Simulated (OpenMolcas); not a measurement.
# Ni⁴⁺ among point charges: CASSCF and CASPT2 levels and susceptibility, part 2 of 2

How does a field of 3 point charges split the states of Ni⁴⁺, and what χT follows?

OpenMolcas 26.06; ANO-RCC-VDZP, DKH2, active space 6 electrons in 5 orbitals (3d), orbitals: per spin and parity. Surroundings: 3 point charges of -2 e arranged as a planar triangle (D3h), 2.01 Å from the ion.

### 7 CASPT2: IPEA 0.25, imaginary shift 0.1 (closed shells correlated: 3s 3p)

Contents of a.inp:

```
>>> COPY JOB001 $Project.JobIph
&CASPT2
Multistate=5 1 2 3 4 5
NoMult
Frozen=5
IPEA=0.25
Imaginary=0.1
MaxIter=60
WThr=0.0 0.3 0.05
PrWF=0.5
NoMix
>>> COPY JOB002 $Project.JobIph
&CASPT2
Multistate=45 1 2 3 4 5 6 7 8 9 10 11 12 13 14 15 16 17 18 19 20 21 22
23 24 25 26 27 28 29 30 31 32 33 34 35 36 37 38 39 40 41 42 43 44 45
NoMult
Frozen=5
IPEA=0.25
Imaginary=0.1
MaxIter=60
WThr=0.0 0.3 0.05
PrWF=0.5
NoMix
>>> COPY JOB003 $Project.JobIph
&CASPT2
Multistate=50 1 2 3 4 5 6 7 8 9 10 11 12 13 14 15 16 17 18 19 20 21 22
23 24 25 26 27 28 29 30 31 32 33 34 35 36 37 38 39 40 41 42 43 44 45 46
47 48 49 50
NoMult
Frozen=5
IPEA=0.25
Imaginary=0.1
MaxIter=60
WThr=0.0 0.3 0.05
PrWF=0.5
NoMix
```

Launch:

```sh
$ OMP_NUM_THREADS=1 MOLCAS_MEM=1689 MOLCAS_PROJECT=a pymolcas a.inp > a.log
```

What it wrote:

```text
Orbital specifications:
      -----------------------

      Symmetry species                           1
                                                 a
      Frozen orbitals                            5
      Inactive orbitals                          4
      Active orbitals                            5
      Secondary orbitals                        20
      Deleted orbitals                           0
      Number of basis functions                 34
Type of calculation                        SS-CASPT2
      Fock operator                              state-specific
      IPEA shift                                 0.25
      Real shift                                 0.00
      Imaginary shift                            0.10
      The input orbitals will be transformed to quasi-canonical
Reference energy:       -1521.3367733296
      E2 (Non-variational):      -0.2951659069
      Shift correction:          -0.0000519687
      E2 (Variational):          -0.2952178756
      Total energy:           -1521.6319912051
      Residual norm:              0.0000005368
      Reference weight:           0.96498
      Contributions to the CASPT2 correlation energy
      Active & Virtual Only:         -0.0848211101
      One Inactive Excited:          -0.1470804521
      Two Inactive Excited:          -0.0632643447
Reference energy:       -1521.3313871847
      E2 (Non-variational):      -0.2949398778
      Shift correction:          -0.0000518405
      E2 (Variational):          -0.2949917182
      Total energy:           -1521.6263789029
      Residual norm:              0.0000007250
      Reference weight:           0.96503
      Contributions to the CASPT2 correlation energy
      Active & Virtual Only:         -0.0846750608
      One Inactive Excited:          -0.1469761694
      Two Inactive Excited:          -0.0632886475
::    CASPT2 Root  1     Total energy:  -1521.63199121
::    CASPT2 Root  2     Total energy:  -1521.62637890
::    CASPT2 Root  3     Total energy:  -1521.62637892
::    CASPT2 Root  4     Total energy:  -1521.60088459
::    CASPT2 Root  5     Total energy:  -1521.60086829
Orbital specifications:
      -----------------------

      Symmetry species                           1
                                                 a
      Frozen orbitals                            5
      Inactive orbitals                          4
      Active orbitals                            5
      Secondary orbitals                        20
      Deleted orbitals                           0
      Number of basis functions                 34
Type of calculation                        SS-CASPT2
      Fock operator                              state-specific
      IPEA shift                                 0.25
      Real shift                                 0.00
      Imaginary shift                            0.10
      The input orbitals will be transformed to quasi-canonical
Reference energy:       -1521.1978534038
      E2 (Non-variational):      -0.2990781047
      Shift correction:          -0.0000521973
      E2 (Variational):          -0.2991303020
      Total energy:           -1521.4969837058
      Residual norm:              0.0000002401
      Reference weight:           0.96448
      Contributions to the CASPT2 correlation energy
      Active & Virtual Only:         -0.0836669760
      One Inactive Excited:          -0.1582837928
      Two Inactive Excited:          -0.0571273359
Reference energy:       -1521.1978534038
      E2 (Non-variational):      -0.2990810011
      Shift correction:          -0.0000522022
      E2 (Variational):          -0.2991332033
      Total energy:           -1521.4969866071
      Residual norm:              0.0000002401
      Reference weight:           0.96448
      Contributions to the CASPT2 correlation energy
      Active & Virtual Only:         -0.0836677434
      One Inactive Excited:          -0.1582838271
      Two Inactive Excited:          -0.0571294306
::    CASPT2 Root  1     Total energy:  -1521.49698371
::    CASPT2 Root  2     Total energy:  -1521.49698661
::    CASPT2 Root  3     Total energy:  -1521.49508303
::    CASPT2 Root  4     Total energy:  -1521.49506111
::    CASPT2 Root  5     Total energy:  -1521.49520448
::    CASPT2 Root  6     Total energy:  -1521.49520546
::    CASPT2 Root  7     Total energy:  -1521.49291184
::    CASPT2 Root  8     Total energy:  -1521.49297070
::    CASPT2 Root  9     Total energy:  -1521.48960221
::    CASPT2 Root 10     Total energy:  -1521.48960221
::    CASPT2 Root 11     Total energy:  -1521.48915286
::    CASPT2 Root 12     Total energy:  -1521.49479915
::    CASPT2 Root 13     Total energy:  -1521.49479908
::    CASPT2 Root 14     Total energy:  -1521.49580072
::    CASPT2 Root 15     Total energy:  -1521.48628584
::    CASPT2 Root 16     Total energy:  -1521.48631107
::    CASPT2 Root 17     Total energy:  -1521.48191065
::    CASPT2 Root 18     Total energy:  -1521.48191057
::    CASPT2 Root 19     Total energy:  -1521.48121549
::    CASPT2 Root 20     Total energy:  -1521.48120901
::    CASPT2 Root 21     Total energy:  -1521.47992560
::    CASPT2 Root 22     Total energy:  -1521.46433227
::    CASPT2 Root 23     Total energy:  -1521.45940082
::    CASPT2 Root 24     Total energy:  -1521.45940083
::    CASPT2 Root 25     Total energy:  -1521.45673208
::    CASPT2 Root 26     Total energy:  -1521.45683163
::    CASPT2 Root 27     Total energy:  -1521.45407322
::    CASPT2 Root 28     Total energy:  -1521.45407414
::    CASPT2 Root 29     Total energy:  -1521.45216121
::    CASPT2 Root 30     Total energy:  -1521.45216194
Orbital specifications:
      -----------------------

      Symmetry species                           1
                                                 a
      Frozen orbitals                            5
      Inactive orbitals                          4
      Active orbitals                            5
      Secondary orbitals                        20
      Deleted orbitals                           0
      Number of basis functions                 34
Type of calculation                        SS-CASPT2
      Fock operator                              state-specific
      IPEA shift                                 0.25
      Real shift                                 0.00
      Imaginary shift                            0.10
      The input orbitals will be transformed to quasi-canonical
Reference energy:       -1521.1384551349
      E2 (Non-variational):      -0.2994584660
      Shift correction:          -0.0000520611
      E2 (Variational):          -0.2995105271
      Total energy:           -1521.4379656620
      Residual norm:              0.0000001815
      Reference weight:           0.96454
      Contributions to the CASPT2 correlation energy
      Active & Virtual Only:         -0.0829834826
      One Inactive Excited:          -0.1627839424
      Two Inactive Excited:          -0.0536910410
Reference energy:       -1521.1384551314
      E2 (Non-variational):      -0.2995914609
      Shift correction:          -0.0000521221
      E2 (Variational):          -0.2996435831
      Total energy:           -1521.4380987145
      Residual norm:              0.0000001818
      Reference weight:           0.96451
      Contributions to the CASPT2 correlation energy
      Active & Virtual Only:         -0.0829836025
      One Inactive Excited:          -0.1629168150
      Two Inactive Excited:          -0.0536910434
::    CASPT2 Root  1     Total energy:  -1521.43796566
::    CASPT2 Root  2     Total energy:  -1521.43809871
::    CASPT2 Root  3     Total energy:  -1521.43320540
::    CASPT2 Root  4     Total energy:  -1521.43320547
::    CASPT2 Root  5     Total energy:  -1521.42583821
::    CASPT2 Root  6     Total energy:  -1521.42577751
::    CASPT2 Root  7     Total energy:  -1521.43184221
::    CASPT2 Root  8     Total energy:  -1521.42461224
::    CASPT2 Root  9     Total energy:  -1521.42460910
::    CASPT2 Root 10     Total energy:  -1521.42983418
::    CASPT2 Root 11     Total energy:  -1521.42983455
::    CASPT2 Root 12     Total energy:  -1521.42650519
::    CASPT2 Root 13     Total energy:  -1521.42650242
::    CASPT2 Root 14     Total energy:  -1521.41672380
::    CASPT2 Root 15     Total energy:  -1521.41672371
::    CASPT2 Root 16     Total energy:  -1521.41560087
::    CASPT2 Root 17     Total energy:  -1521.41866262
::    CASPT2 Root 18     Total energy:  -1521.41880148
::    CASPT2 Root 19     Total energy:  -1521.41628418
::    CASPT2 Root 20     Total energy:  -1521.41627701
::    CASPT2 Root 21     Total energy:  -1521.41603161
::    CASPT2 Root 22     Total energy:  -1521.41601964
::    CASPT2 Root 23     Total energy:  -1521.40604604
::    CASPT2 Root 24     Total energy:  -1521.40235101
::    CASPT2 Root 25     Total energy:  -1521.40237671
::    CASPT2 Root 26     Total energy:  -1521.38767369
::    CASPT2 Root 27     Total energy:  -1521.38767364
::    CASPT2 Root 28     Total energy:  -1521.36998835
::    CASPT2 Root 29     Total energy:  -1521.36375164
::    CASPT2 Root 30     Total energy:  -1521.36374725
```

This run took 6.4 s in all on 1 thread of Arm Neoverse V2, shared host.

SS-CASPT2: lowest energy less the reference's lowest, -0.2952 hartree; reference weights 0.956 to 0.965.

States without spin-orbit coupling:

| state | degeneracy | E (cm-1) | free-ion L (%) |
| --- | --- | --- | --- |
| 5A1 | 1 | 0 | D (100) |
| 5E | 2 | 1232 | D (100) |
| 5E | 2 | 6829 | D (100) |
| 3E | 2 | 29630 | H (100) |
| 3A2 | 1 | 29890 | P (65) |
| triplet | 2 | 30021 | H (86) |
| 3E | 2 | 30050 | H (91) |
| 3E | 2 | 30110 | P (56) |
| 3E | 2 | 30518 | H (88) |
| 3E | 2 | 31251 | H (90) |
| 3A2 | 1 | 31349 | H (88) |
| 3E | 2 | 31976 | F (84) |
| 3E | 2 | 32939 | P (40) |
| 3A2 | 1 | 33091 | F (98) |
| 3A1 | 1 | 33093 | F (98) |
| 3A2 | 1 | 33375 | F (60) |
| 3A1 | 1 | 36797 | G (94) |
| 3E | 2 | 37879 | G (73) |
| 3E | 2 | 38454 | G (77) |
| 3A2 | 1 | 39048 | G (84) |
| 3A1 | 1 | 39048 | G (84) |
| 3E | 2 | 39468 | G (91) |
| singlet | 2 | 42569 | I (100) |
| 1E | 2 | 43628 | I (100) |

With spin-orbit coupling:

```tsv
E (cm-1)	Degeneracy	Label	2S+1	g
0	1	A1	5	
54	2	E	5	0.00 0.00 3.83
240	2	E	5	0.00 0.00 7.66
1230	2		5	0.00 0.00 9.99
1660	2	E	5	0.00 0.00 6.33
1840	2	E	5	0.00 0.00 2.78
1900	1	A2	5	
2300	1	A1	5	
2330	2	E	5	0.00 0.00 5.39
6390	2	E	5	0.00 0.00 12.00
6890	2		5	0.00 0.00 8.01
7350	2	E	5	0.00 0.00 4.02
7770	2	E	5	0.00 0.00 0.01
8170	1	A1	5	
8170	1	A2	5	
29250	1	A1	3	
29360	2	E	3	0.00 0.00 2.84
29660	2		3	0.00 0.00 13.99
29670	2	E	3	0.00 0.00 5.06
29760	2	E	3	0.00 0.00 10.68
29840	2	E	3	0.00 0.00 7.83
29900	1	A2	3	
29900	1	A1	3	
30100	2	E	3	0.00 0.00 3.30
```

Powder χT (cm³ K/mol): 0.26 at 2 K, 0.64 at 5 K, 1.28 at 10 K, 2.45 at 20 K, 3.93 at 50 K, 4.43 at 100 K, 4.58 at 150 K, 4.65 at 200 K, 4.69 at 250 K, 4.72 at 300 K.

### 8 The methods side by side

A. CASSCF
B. SS-CASPT2, IPEA 0.25, imaginary shift 0.1 (closed shells correlated: 3s 3p)

| method | ground state | first state of that spin (cm-1) | first gap with spin-orbit (cm-1) | χT at 300 K |
| --- | --- | --- | --- | --- |
| A | 5A1 | 5E 1182 | 53.6 | 4.76 |
| B | 5A1 | 5E 1232 | 54.3 | 4.72 |

### 9 Summary of results

What follows sums up all 2 parts.

```
                                            quantity                                                                        value
                                              method  SS-CASPT2, IPEA 0.25, imaginary shift 0.1 (closed shells correlated: 3s 3p)
                              spin-free ground state                                              5A1, 1-fold in its orbital part
first state of the same spin within the active space                                                              5E at 1230 cm⁻¹
                                        lowest level                                                                    1-fold A1
                                          next level                                                                    54.3 cm⁻¹
                                         χT at 300 K                                                               4.72 cm³ K/mol
                           effective moment at 300 K                                                                      6.14 μB
```

Cost by method:

| method | time of its own steps | time with the reference |
| --- | --- | --- |
| A. CASSCF | 19 s | 19 s |
| B. SS-CASPT2, IPEA 0.25, imaginary shift 0.1, +3s 3p | 6.4 s | 26 s |

Times are of one thread on a shared host.

What this shows: The spin-free ground state (5A1) comes to 100 % from free-ion D terms and keeps the highest spin of the shell. χT at 300 K is 4.72, against 3.01 cm³ K/mol for the spin alone, so orbital moment adds to it. An active space of the d shell alone favours high spin; real ions in strong fields can be low spin. CASPT2 does not keep the components of a term degenerate, and the means are used. The field of point charges can differ much from that of real complexes. With metal d orbitals alone active, the gaps between spin states are rough; where two lie within a few thousand cm-1, their order is open. Point charges carry no covalency, so the field is a model and not that of real ligands.
